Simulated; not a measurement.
# MgTiF4: magnetic states

This session on MgTiF4 sets out to find which magnetic order is lowest.

Method: DFT PBE, scalar-relativistic, plane waves, PAW for the base; runs at other levels say so in their headings and inputs.

## (1) The structure to begin with

The structure is tetragonal, space group P4/mmm (No. 123). Conventional cell: a = 3.603 Å, b = 3.603 Å, c = 5.113 Å, α = 90.00°, β = 90.00°, γ = 90.00°. Around Mg (site symmetry 4/mmm) lie 8 F at 2.19 Å. Around Ti (site symmetry 4/mmm) lie 8 F at 2.22 Å. F (site symmetry 2mm) has 2 Mg at 2.19 Å and 2 Ti at 2.22 Å in its first shell of neighbours.

Structure file:

```cif
data_structure
_symmetry_space_group_name_H-M 'P4/mmm'
_symmetry_Int_Tables_number 123
_cell_length_a 3.6030
_cell_length_b 3.6030
_cell_length_c 5.1134
_cell_angle_alpha 90.000
_cell_angle_beta 90.000
_cell_angle_gamma 90.000
_cell_volume 66.38
loop_
_atom_site_label
_atom_site_type_symbol
_atom_site_symmetry_multiplicity
_atom_site_Wyckoff_symbol
_atom_site_fract_x
_atom_site_fract_y
_atom_site_fract_z
_atom_site_occupancy
Mg1 Mg 1 b 0.00000 0.00000 0.50000 1
Ti1 Ti 1 c 0.50000 0.50000 0.00000 1
F1 F 4 i 0.50000 0.00000 0.25521 1
```

Source of the structure: the Materials Project (structure only). It is taken as it stands there.

## (2) The base input

input.yaml

```yaml
crystal:
  lattice:
    - [3.603038, 0.0, 0.0]
    - [0.0, 3.603038, 0.0]
    - [0.0, 0.0, 5.113374]
  atoms:
    - { symbol: Mg, position: [0.0, 0.0, 0.5] }
    - { symbol: Ti, position: [0.5, 0.5, 0.0], spin: 1.58 }
    - { symbol: F, position: [0.5, 0.0, 0.255209] }
    - { symbol: F, position: [0.5, 0.0, 0.744791] }
    - { symbol: F, position: [0.0, 0.5, 0.744791] }
    - { symbol: F, position: [0.0, 0.5, 0.255209] }
basis:
  ecutwfc: 420
kpoints:
  mp_grid: { grid: [10, 10, 8] }
hamiltonian:
  xc: pbe
scf:
  occupations: { method: gaussian, width: 0.01 }
output:
  forces: true
  stress: true
  eigenvalues: true
  populations: true
  write_density: true
  write_potential: true
  elf: true
  volumetric_format: npy
magnetization:
  spin_polarized: true
```

It was run beforehand and gave: -1277.3358 eV/atom at zero smearing, pressure 0.02 GPa, largest force 0.149 eV/Å, gap on the mesh 0.19 eV, site moments Ti +1.44 μB, in 10 SCF cycles and 77 s.

## (3) Relaxing from the start: no spin polarisation

Changes to input.yaml since step 2:

```diff
@@ -7,3 +7,3 @@
     - { symbol: Mg, position: [0.0, 0.0, 0.5] }
-    - { symbol: Ti, position: [0.5, 0.5, 0.0], spin: 1.58 }
+    - { symbol: Ti, position: [0.5, 0.5, 0.0] }
     - { symbol: F, position: [0.5, 0.0, 0.255209] }
@@ -20,2 +20,3 @@
   occupations: { method: gaussian, width: 0.01 }
+  lower_state_search: "off"
 output:
@@ -24,3 +25,2 @@
   eigenvalues: true
-  populations: true
   write_density: true
@@ -29,3 +29,6 @@
   volumetric_format: npy
-magnetization:
-  spin_polarized: true
+relax:
+  adjacent_minimum: "off"
+  f_tol: 0.01
+  max_steps: 60
+  cell: { stress_tol: 0.05 }
```

Command:

```
> dft run input.yaml --threads 1 --pin off --max-ram 2560MiB --backend cpu --events-out ev --progress --plain --runs-dir out
```

The program printed:

```text
Warning: RAYON_NUM_THREADS=1 ignored (pool sized by the plan → 1); use --threads N
Engine: dft, aarch64-unknown-linux-gnu
Pseudopotentials: kind: paw
Pseudopotential: Mg, paw, valence charge 10, recommended cutoff 420 eV (normal), Mg.paw
Pseudopotential: Ti, paw, valence charge 12, recommended cutoff 420 eV (normal), Ti.paw
Pseudopotential: F, paw, valence charge 7, recommended cutoff 420 eV (normal), F.paw
Functional definition: PBE
  parameter kappa = 0.804
  parameter beta = 0.06672455060314922
  exchange = pbe_x(kappa = kappa, mu = beta*pi^2/3)
  correlation = pbe_c(beta = beta)
Crystal: 6 atoms, lattice volume = 66.381 Å³
Basis set: ecut = 420 eV, 1281 PW (Γ), exchange–correlation on 50×50×72 points (8 copies of the dense FFT grid, shifted against one another)
Bands: 31, of which v1, the nominal top of the filled ones, is band 25 counted from 1 (24 counted from 0)
Symmetry: 16 space group operations
Space group: P4/mmm (ITA 123), of the structure as read, at distance tolerance 4.0e-5 Å
k-points: 105 of 800
Non-local potential: Mg, projectors of the file, l = 0: 3, l = 1: 2, l = 2: 1
Non-local potential: Ti, projectors of the file, l = 0: 3, l = 1: 2, l = 2: 3, l = 3: 1
Non-local potential: F, projectors of the file, l = 0: 2, l = 1: 2, l = 2: 1
PAW form: soft (Blöchl's): semilocal exchange-correlation on the pseudo side does not see the compensation charge
PAW one-centre angular grid: Mg, 110 points (default); XC on 64 Gauss nodes
PAW one-centre angular grid: Ti, 590 points (default); XC on 64 Gauss nodes
PAW one-centre angular grid: F, 110 points (default); XC on 64 Gauss nodes
Initial density: superposition of atomic densities (neutral atoms: chi_scale 0, normalization atom), corrected by the library's trained network
Initial wavefunctions: pseudopotential atomic-orbital guess
Functional: x = pbe(κ = 0.804, μ = 0.2195149727645171), c = pbe(β = 0.06672455060314922)
SCF iter   1: F=—  HF=-7663.072649 eV  |F-HF|=—  |Δ(HF+E_count)|=         —  Δρ=1.04e-2  dr2=1.86e-2  ethr=1.77e-3  ⟨swp⟩=6.3  Hψ=12676  notcnv=0
preconditioner: auto → LDOS  [metal: Δε(μ)=0.005 eV  Ē_g=14.212 eV  σ=0.010 eV  W_gap=0.27  n_scr=20 (ndim 8)  ℏωp=26.6 eV  f_vac=0.074  D(μ)=8.72/eV (n_scr^D=122)  β→1.0]
SCF iter   2: F=—  HF=-7663.083398 eV  |F-HF|=—  |Δ(HF+E_count)|=   1.07e-2  Δρ=1.34e-3  dr2=1.59e-3  ethr=3.73e-5  ⟨swp⟩=2.2  Hψ=6560  notcnv=0  defer=154
SCF iter   3: F=—  HF=-7663.083931 eV  |F-HF|=—  |Δ(HF+E_count)|=   5.32e-4  Δρ=2.71e-3  dr2=2.17e-3  ethr=3.17e-6  ⟨swp⟩=2.0  Hψ=5426  notcnv=0  defer=154
SCF iter   4: F=—  HF=-7663.084106 eV  |F-HF|=—  |Δ(HF+E_count)|=   1.76e-4  Δρ=2.89e-3  dr2=2.64e-3  ethr=3.17e-6  ⟨swp⟩=2.0  Hψ=5915  notcnv=0  defer=154
SCF iter   5: F=—  HF=-7663.083748 eV  |F-HF|=—  |Δ(HF+E_count)|=   3.58e-4  Δρ=6.96e-4  dr2=2.33e-4  ethr=3.17e-6  ⟨swp⟩=2.0  Hψ=3358  notcnv=0  defer=154
SCF iter   6: F=—  HF=-7663.083705 eV  |F-HF|=—  |Δ(HF+E_count)|=   4.29e-5  Δρ=2.25e-4  dr2=4.19e-5  ethr=4.66e-7  ⟨swp⟩=2.8  Hψ=5161  notcnv=0  defer=154
SCF iter   7: F=—  HF=-7663.083402 eV  |F-HF|=—  |Δ(HF+E_count)|=   3.03e-4  Δρ=9.22e-5  dr2=5.01e-6  ethr=8.38e-8  ⟨swp⟩=2.1  Hψ=4651  notcnv=0  defer=154
SCF iter   8: F=—  HF=-7663.083402 eV  |F-HF|=—  |Δ(HF+E_count)|=   6.77e-7  Δρ=1.76e-5  dr2=1.25e-7  ethr=1.00e-8  ⟨swp⟩=2.0  Hψ=4591  notcnv=0  defer=154
SCF iter   9: F=-7663.083402 eV  HF=-7663.083402 eV  |F-HF|=3.73e-9  |Δ(HF+E_count)|=   3.43e-9  Δρ=2.13e-6  dr2=1.55e-9  ethr=2.00e-10  ⟨swp⟩=12.9  Hψ=23272  notcnv=0
SCF 1 converged in 9 iterations: F = -7663.083402 eV  dr2 = 1.55e-9
relax step   1: F+E_penalty+E_count = -7663.08340237 eV  Δ(F+E_penalty+E_count) = +0.000e0 eV  max|allowed force component| = 3.659e-1 eV/Å  Δτ_max = 0.0000 Å  P = -1.491 GPa  Ω = 66.381 Å³  (9 SCF iters, dr2 threshold 1.00e-7 eV, accepted)
Crystal: 6 atoms, lattice volume = 65.915 Å³
Basis set: ecut = 420 eV, 1277 PW (Γ), exchange–correlation on 50×50×72 points (8 copies of the dense FFT grid, shifted against one another)
Initial density: handed on by an earlier stage of this run
Initial wavefunctions: those handed on with the density
iter 1 solved again at ethr=1.48e-4 eV; its pass at ethr=3.10e-3 eV (dr2=7.39e-2 eV) is discarded
SCF iter   1: F=—  HF=-7663.165975 eV  |F-HF|=—  |Δ(HF+E_count)|=         —  Δρ=1.39e-2  dr2=7.44e-2  ethr=1.48e-4  ⟨swp⟩=1.8  Hψ=15659  notcnv=0
preconditioner: auto → LDOS  [insulator: Δε(μ)=0.013 eV  Ē_g=14.170 eV  σ=0.010 eV  W_gap=0.63  n_scr=20 (ndim 8)  ℏωp=26.7 eV  f_vac=0.065  D(μ)=4.88/eV (n_scr^D=50)  ε∞_Penn≈4.5  β→1.0]
SCF iter   2: F=—  HF=-7663.219251 eV  |F-HF|=—  |Δ(HF+E_count)|=   5.33e-2  Δρ=3.22e-2  dr2=2.80e-1  ethr=1.48e-4  ⟨swp⟩=2.2  Hψ=6470  notcnv=0  defer=1  recentre
SCF iter   3: F=—  HF=-7663.156867 eV  |F-HF|=—  |Δ(HF+E_count)|=   6.24e-2  Δρ=2.37e-3  dr2=3.45e-3  ethr=1.48e-4  ⟨swp⟩=2.0  Hψ=6578  notcnv=0  defer=47
SCF iter   4: F=—  HF=-7663.156838 eV  |F-HF|=—  |Δ(HF+E_count)|=   2.91e-5  Δρ=7.79e-4  dr2=5.64e-4  ethr=6.89e-6  ⟨swp⟩=2.0  Hψ=4975  notcnv=0  defer=138
SCF iter   5: F=—  HF=-7663.156394 eV  |F-HF|=—  |Δ(HF+E_count)|=   4.44e-4  Δρ=5.21e-4  dr2=2.11e-4  ethr=1.13e-6  ⟨swp⟩=2.0  Hψ=5104  notcnv=0  defer=138
SCF iter   6: F=—  HF=-7663.156355 eV  |F-HF|=—  |Δ(HF+E_count)|=   3.87e-5  Δρ=2.28e-4  dr2=3.14e-5  ethr=4.21e-7  ⟨swp⟩=2.0  Hψ=3580  notcnv=0  defer=138
SCF iter   7: F=—  HF=-7663.156357 eV  |F-HF|=—  |Δ(HF+E_count)|=   2.04e-6  Δρ=1.29e-4  dr2=5.00e-6  ethr=6.28e-8  ⟨swp⟩=2.0  Hψ=5756  notcnv=0  defer=138
SCF iter   8: F=-7663.156356 eV  HF=-7663.156356 eV  |F-HF|=1.38e-8  |Δ(HF+E_count)|=   1.32e-6  Δρ=2.65e-5  dr2=2.24e-7  ethr=1.20e-9  ⟨swp⟩=9.8  Hψ=24086  notcnv=0
SCF 2 converged in 8 iterations: F = -7663.156356 eV  dr2 = 2.24e-7
relax step   2: F+E_penalty+E_count = -7663.15635559 eV  Δ(F+E_penalty+E_count) = -7.295e-2 eV  max|allowed force component| = 2.157e-1 eV/Å  Δτ_max = 0.0228 Å  P = -1.431 GPa  Ω = 65.915 Å³  energy of the carried Pulay correction = +2.171e-3 eV  (8 SCF iters, dr2 threshold 6.00e-7 eV, accepted)
Crystal: 6 atoms, lattice volume = 64.765 Å³
iter 1 solved again at ethr=2.68e-5 eV; its pass at ethr=3.10e-3 eV (dr2=1.34e-2 eV) is discarded
SCF iter   1: F=—  HF=-7663.176877 eV  |F-HF|=—  |Δ(HF+E_count)|=         —  Δρ=6.15e-3  dr2=1.36e-2  ethr=2.68e-5  ⟨swp⟩=2.5  Hψ=15408  notcnv=0
preconditioner: auto → LDOS  [metal: Δε(μ)=0.003 eV  Ē_g=14.130 eV  σ=0.010 eV  W_gap=0.16  n_scr=20 (ndim 8)  ℏωp=26.9 eV  f_vac=0.057  D(μ)=4.24/eV (n_scr^D=36)  β→1.0]
SCF iter   2: F=—  HF=-7663.186684 eV  |F-HF|=—  |Δ(HF+E_count)|=   9.81e-3  Δρ=1.57e-2  dr2=6.59e-2  ethr=2.68e-5  ⟨swp⟩=2.4  Hψ=6486  notcnv=0  recentre
SCF iter   3: F=—  HF=-7663.174536 eV  |F-HF|=—  |Δ(HF+E_count)|=   1.21e-2  Δρ=2.57e-3  dr2=2.19e-3  ethr=2.68e-5  ⟨swp⟩=2.0  Hψ=6410  notcnv=0
SCF iter   4: F=—  HF=-7663.174293 eV  |F-HF|=—  |Δ(HF+E_count)|=   2.44e-4  Δρ=4.10e-4  dr2=5.80e-5  ethr=4.38e-6  ⟨swp⟩=2.0  Hψ=3817  notcnv=0
SCF iter   5: F=—  HF=-7663.173899 eV  |F-HF|=—  |Δ(HF+E_count)|=   3.94e-4  Δρ=1.93e-4  dr2=1.51e-5  ethr=1.16e-7  ⟨swp⟩=2.0  Hψ=5403  notcnv=0
SCF iter   6: F=—  HF=-7663.173899 eV  |F-HF|=—  |Δ(HF+E_count)|=   3.18e-7  Δρ=5.47e-5  dr2=1.47e-6  ethr=3.02e-8  ⟨swp⟩=2.5  Hψ=4801  notcnv=0
SCF iter   7: F=-7663.173898 eV  HF=-7663.173899 eV  |F-HF|=3.97e-7  |Δ(HF+E_count)|=   1.73e-7  Δρ=3.61e-5  dr2=5.32e-7  ethr=1.20e-9  ⟨swp⟩=9.1  Hψ=23431  notcnv=0
SCF 3 converged in 7 iterations: F = -7663.173898 eV  dr2 = 5.32e-7
  Residual-converged pass: ⟨swp⟩=1.0  Hψ=3676  notcnv=0  max |occ|·‖R‖ = 7.1e-9 eV (tolerance 1.0e-8 eV)  dr2=5.32e-7  dr2_onsite=1.26e-7  max |Δocc| = 7.5e-10
relax step   3: F+E_penalty+E_count = -7663.17389826 eV  Δ(F+E_penalty+E_count) = -1.754e-2 eV  max|allowed force component| = 8.172e-2 eV/Å  Δτ_max = 0.0261 Å  P = +0.275 GPa  Ω = 64.765 Å³  energy of the carried Pulay correction = +7.596e-3 eV  (7 SCF iters, dr2 threshold 6.00e-7 eV, accepted)
[... 9 lines left out ...]
relax step   4: F+E_penalty+E_count = -7663.17414611 eV  Δ(F+E_penalty+E_count) = -2.479e-4 eV  max|allowed force component| = 2.727e-3 eV/Å  Δτ_max = 0.0067 Å  P = -0.039 GPa  Ω = 64.968 Å³  energy of the carried Pulay correction = +6.630e-3 eV  (5 SCF iters, dr2 threshold 4.68e-7 eV, accepted)
[... 13 lines left out ...]
relax step   5: F+E_penalty+E_count = -7663.17181031 eV  Δ(F+E_penalty+E_count) = +2.336e-3 eV  max|allowed force component| = 2.296e-3 eV/Å  Δτ_max = 0.0000 Å  P = -0.152 GPa  Ω = 64.968 Å³  stress off target by 3.29e-1 GPa  SCF on the basis re-selected at this cell (its energy is not comparable with the rows above)  (8 SCF iters)
[... 12 lines left out ...]
relax step   6: F+E_penalty+E_count = -7663.17259314 eV  Δ(F+E_penalty+E_count) = -7.828e-4 eV  max|allowed force component| = 8.229e-4 eV/Å  Δτ_max = 0.0010 Å  P = -0.011 GPa  Ω = 64.869 Å³  energy of the carried Pulay correction = +4.949e-4 eV  (6 SCF iters, dr2 threshold 2.71e-7 eV, accepted)
iter 1 solved again at ethr=5.31e-8 eV; its pass at ethr=3.10e-3 eV (dr2=2.66e-5 eV) is discarded
SCF iter   1: F=—  HF=-7663.172134 eV  |F-HF|=—  |Δ(HF+E_count)|=         —  Δρ=4.32e-5  dr2=3.91e-7  ethr=5.31e-8  ⟨swp⟩=4.7  Hψ=23345  notcnv=0
preconditioner: auto → LDOS  [metal: Δε(μ)=0.001 eV  Ē_g=14.148 eV  σ=0.010 eV  W_gap=0.07  n_scr=20 (ndim 8)  ℏωp=26.9 eV  f_vac=0.056  D(μ)=8.55/eV (n_scr^D=124)  β→1.0]
SCF iter   2: F=—  HF=-7663.172132 eV  |F-HF|=—  |Δ(HF+E_count)|=   1.70e-6  Δρ=8.37e-5  dr2=1.87e-6  ethr=7.82e-10  ⟨swp⟩=2.2  Hψ=5900  notcnv=0
SCF iter   3: F=—  HF=-7663.172132 eV  |F-HF|=—  |Δ(HF+E_count)|=   2.22e-7  Δρ=3.38e-5  dr2=3.64e-7  ethr=7.82e-10  ⟨swp⟩=2.0  Hψ=5718  notcnv=0
SCF iter   4: F=—  HF=-7663.172132 eV  |F-HF|=—  |Δ(HF+E_count)|=   3.61e-8  Δρ=7.57e-6  dr2=5.28e-8  ethr=7.28e-10  ⟨swp⟩=1.0  Hψ=3255  notcnv=0
SCF iter   5: F=—  HF=-7663.172132 eV  |F-HF|=—  |Δ(HF+E_count)|=   3.29e-9  Δρ=5.79e-6  dr2=1.60e-8  ethr=1.06e-10  ⟨swp⟩=2.1  Hψ=4763  notcnv=0
SCF iter   6: F=—  HF=-7663.172132 eV  |F-HF|=—  |Δ(HF+E_count)|=   2.59e-9  Δρ=2.12e-6  dr2=2.04e-9  ethr=3.20e-11  ⟨swp⟩=2.2  Hψ=4736  notcnv=0
SCF iter   7: F=—  HF=-7663.172132 eV  |F-HF|=—  |Δ(HF+E_count)|=  5.23e-10  Δρ=3.35e-7  dr2=6.94e-11  ethr=4.08e-12  ⟨swp⟩=2.0  Hψ=4948  notcnv=0
SCF iter   8: F=-7663.172132 eV  HF=-7663.172132 eV  |F-HF|=1.82e-12  |Δ(HF+E_count)|=  9.09e-12  Δρ=1.43e-7  dr2=1.09e-11  ethr=1.00e-12  ⟨swp⟩=5.6  Hψ=14207  notcnv=0
SCF 7 converged in 8 iterations: F = -7663.172132 eV  dr2 = 1.09e-11
relax step   7: F+E_penalty+E_count = -7663.17213178 eV  Δ(F+E_penalty+E_count) = +4.614e-4 eV  max|allowed force component| = 8.401e-4 eV/Å  Δτ_max = 0.0000 Å  P = -0.023 GPa  Ω = 64.869 Å³  stress off target by 3.14e-2 GPa  SCF on the basis re-selected at this cell (its energy is not comparable with the rows above)  (8 SCF iters)
basis re-selected at this cell: Δ(F+E_penalty+E_count) = +4.614e-4 eV, ΔP = -0.012 GPa vs the last step (what re-selecting the basis moved, of the pressure what is left beyond the Pulay correction that the steps carried, after the strain that the cell walked since its last selection, with what the two solves' SCF thresholds leave and, on support functions, any second-order correction that the steps lacked; it is no measure of the basis error at this ecutwfc). This SCF's stress stands 3.14e-2 GPa from its target on what of the cell is left free (relax.cell.stress_tol is 5.00e-2 GPa) and its largest allowed force component is 8.40e-4 eV/Å (relax.f_tol is 1.00e-2 eV/Å): within both
SCF converged after 8 iterations
Free energy (F): -7663.172132 eV
Harris-Foulkes:  -7663.172132 eV  (|F-HF|=1.82e-12)
Internal energy: -7663.171704 eV  (E = F + TS)
E sigma→0 (E₀):  -7663.171918 eV
Entropy (-TS):   -0.000427 eV (-0.071 meV/atom)
Fermi energy:    10.989315 eV
--- Per-component energies (eV) ---
  E_band       = -612.144566
  E_kinetic    = 1178.714821
  E_local      = -4401.822308  (includes V_loc(G=0)·N_el)
  E_nonlocal   = 400.990736
  E_hartree    = 1622.811898
  E_xc         = -446.310098
  E_vxc        = -569.340310  (∫ρ·V_xc dr)
  E_paw        = -2144.523391  (= ΣΔE_a)
  E_vpaw       = -466.319856  (= ΣTr[D̂ρ^β])
  E_aug_tail   = 0.008494  (compensation charges beyond the density's cutoff)
  E_ewald      = -3873.041857
  E_smearing   = -0.000427  (= −TS)
  E_closure    = 0.000000  (closes the sum)
  Σ components = -7663.172132   (vs F -7663.172132, Δ=0.00e0)
--- Forces (eV/Å), atoms counted from 1 ---
  atom   1  Mg     0.00000000     0.00000000     0.00000000
  atom   2  Ti    -0.00000000    -0.00000000     0.00000000
  atom   3  F      0.00000000    -0.00000000    -0.00084010
  atom   4  F     -0.00000000     0.00000000     0.00084010
  atom   5  F      0.00000000    -0.00000000     0.00084010
  atom   6  F     -0.00000000     0.00000000    -0.00084010
  max |Σ_I F_I| component: 2.48e-29 eV/Å
--- Stress (GPa, compression-positive) ---
       -0.018443      -0.000000      -0.000000
       -0.000000      -0.018443      -0.000000
       -0.000000      -0.000000      -0.031433
  P = ⅓ Tr σ = -0.0228 GPa (-0.228 kbar)
--- Band table (eV; the first three rows and the last of 105) ---
  k-point 0: bands = ["-67.0380", "-47.3814", "-33.7943", "-33.7943", "-33.7920", "-23.7850", "-23.6392", "-23.6392", "-16.4725", "-15.7841", "-15.2655", "-14.8597", "0.4417", "1.6607", "1.6607", "1.7452", "1.7452", "1.9209", "3.6724", "4.1589", "4.1589", "4.2139", "4.2139", "4.3119", "10.1544", "11.1693", "11.4361", "11.8505", "12.4944", "12.4944", "17.2990"]
  k-point 1: bands = ["-67.0380", "-47.3814", "-33.7943", "-33.7943", "-33.7920", "-23.7854", "-23.6392", "-23.6392", "-16.4477", "-15.8114", "-15.2523", "-14.8744", "0.5374", "1.5878", "1.5878", "1.8207", "1.8207", "1.9987", "3.5098", "4.1345", "4.1345", "4.2020", "4.2384", "4.2384", "10.2143", "11.1699", "11.5690", "11.8863", "12.4797", "12.4797", "16.3362"]
  k-point 2: bands = ["-67.0380", "-47.3814", "-33.7943", "-33.7943", "-33.7920", "-23.7865", "-23.6392", "-23.6392", "-16.3770", "-15.8883", "-15.2152", "-14.9152", "0.8140", "1.5023", "1.5023", "1.9127", "1.9127", "2.2250", "3.0811", "3.9017", "4.0995", "4.0995", "4.2746", "4.2746", "10.3350", "11.1715", "11.9686", "11.9709", "12.4447", "12.4447", "15.2900"]
  k-point 104: bands = ["-67.0374", "-47.3719", "-33.8038", "-33.8038", "-33.7880", "-23.7494", "-23.7494", "-23.7104", "-15.6924", "-15.6924", "-15.3853", "-15.3853", "0.6432", "0.8260", "1.0860", "1.1144", "2.2446", "2.2446", "3.1328", "3.1328", "4.3240", "4.4734", "4.5129", "4.6210", "10.4704", "11.4396", "11.8428", "11.8428", "12.2607", "17.0367", "17.4233"]
--- Relaxed structure (5 steps of the walk, 5 accepted, 2 SCFs on fresh bases) ---
  F+E_penalty+E_count = -7663.17213178 eV   max|allowed force component| = 8.401e-4 eV/Å   (the final SCF, on the basis selected at the relaxed cell)
  cell:  # Å, volume = 64.8693 Å³
    - [3.511549490173295, -4.230951300360048e-34, -4.525511201018025e-34]
    - [-2.302922859689646e-34, 3.511549490173295, -3.829278708553714e-34]
    - [-8.246684689934085e-34, -5.4344512012008025e-34, 5.260679242205312]
  atoms:
    - { symbol: Mg, position: [1.8082955777595607e-33, 2.116650518053053e-34, 0.5] }
    - { symbol: Ti, position: [0.49999999999999994, 0.49999999999999994, -3.533877281046079e-20] }
    - { symbol: F, position: [0.49999999999999994, -3.3540548900854244e-34, 0.26366306253071375] }
    - { symbol: F, position: [0.49999999999999994, -3.354054890085423e-34, 0.7363369374692862] }
    - { symbol: F, position: [-4.482904716297407e-34, 0.49999999999999994, 0.7363369374692862] }
    - { symbol: F, position: [-2.9127244374223285e-34, 0.49999999999999994, 0.26366306253071375] }
```

Run time: 3 min. Hardware: 1 thread of Arm Neoverse N1, shared host; peak memory 0.46 GiB.

Relaxation path:

| step | energy from step 1 (eV/cell) | largest force component (eV/Å) | pressure (GPa) | volume (Å³) |
| --- | --- | --- | --- | --- |
| 1 | 0.0000 | 0.3659 | -1.49 | 66.38 |
| 2 | -0.0730 | 0.2157 | -1.43 | 65.92 |
| 3 | -0.0905 | 0.0817 | 0.27 | 64.76 |
| 4 | -0.0907 | 0.0027 | -0.04 | 64.97 |
| 5 | -0.0884 | 0.0023 | -0.15 | 64.97 |
| 6 | -0.0892 | 0.0008 | -0.01 | 64.87 |
| 7 | -0.0887 | 0.0008 | -0.02 | 64.87 |

Step 1 is the start. Steps 5, 7 each repeat the geometry before them on a plane-wave basis chosen anew, so the energy can jump there without any move.

|  | before | after | change |
| --- | --- | --- | --- |
| a (Å) | 3.603 | 3.512 | -2.5 % |
| b (Å) | 3.603 | 3.512 | -2.5 % |
| c (Å) | 5.113 | 5.261 | +2.9 % |
| volume (Å³/atom) | 11.06 | 10.81 | -2.3 % |
| shortest distance (Å) | 2.194 | 2.151 | -1.9 % |
| space group (0.01 Å) | P4/mmm | P4/mmm | same |

The run keeps the 16 symmetry operations of the start, so it could not have lowered the symmetry.

Density in a lattice plane of the grid's cell (edges 3.51 and 5.26 Å, at 0.000 of the third edge), which holds Mg and F.

Values in e/Å³, 12 rows by 8 columns:
```
 0.03  0.04  0.09  0.23  0.37  0.23  0.09  0.04
 0.03  0.05  0.25  1.49  3.78  1.49  0.25  0.05
 0.04  0.08  0.51  4.96 13.24  4.96  0.51  0.08
 0.13  0.12  0.40  2.60  6.89  2.60  0.40  0.12
 7.87  1.78  0.20  0.44  0.72  0.44  0.20  1.78
29.38  7.35  0.19  0.13  0.16  0.13  0.19  7.35
 7.87  1.78  0.20  0.44  0.72  0.44  0.20  1.78
 0.13  0.12  0.40  2.60  6.89  2.60  0.40  0.12
 0.04  0.08  0.51  4.96 13.24  4.96  0.51  0.08
 0.03  0.05  0.25  1.49  3.78  1.49  0.25  0.05
 0.03  0.04  0.09  0.23  0.37  0.23  0.09  0.04
 0.03  0.04  0.06  0.09  0.10  0.09  0.06  0.04
```
Columns run along the first of these edges and rows up along the second, over one cell in 8 and 12 even steps from the bottom left corner. Atoms in the plane (fractional): Mg at (0.00, 0.50), F at (0.50, 0.26), F at (0.50, 0.74).

ELF in the same plane.

Values, 12 rows by 8 columns:
```
0.03 0.04 0.11 0.31 0.44 0.31 0.11 0.04
0.01 0.04 0.38 0.76 0.78 0.76 0.38 0.04
0.01 0.08 0.61 0.78 0.44 0.78 0.61 0.08
0.04 0.03 0.53 0.83 0.75 0.83 0.53 0.03
0.41 0.29 0.10 0.55 0.65 0.55 0.10 0.29
0.20 0.40 0.05 0.06 0.07 0.06 0.05 0.40
0.41 0.29 0.10 0.55 0.65 0.55 0.10 0.29
0.04 0.03 0.53 0.83 0.75 0.83 0.53 0.03
0.01 0.08 0.61 0.78 0.44 0.78 0.61 0.08
0.01 0.04 0.38 0.76 0.78 0.76 0.38 0.04
0.03 0.04 0.11 0.31 0.44 0.31 0.11 0.04
0.08 0.07 0.07 0.05 0.04 0.05 0.07 0.07
```
Columns run along the first of these edges and rows up along the second, over one cell in 8 and 12 even steps from the bottom left corner. Atoms in the plane (fractional): Mg at (0.00, 0.50), F at (0.50, 0.26), F at (0.50, 0.74).

Both are smooth fields of the valence electrons: close to the nuclei they are not physical.

The highest ELF values outside the cores: 0.83 in the shell around F, 0.5 Å from F.

Read-out: -1277.1953 eV/atom at zero smearing, volume 10.81 Å³/atom and no gap on the mesh.

(Part 1 of 4 ends here.)
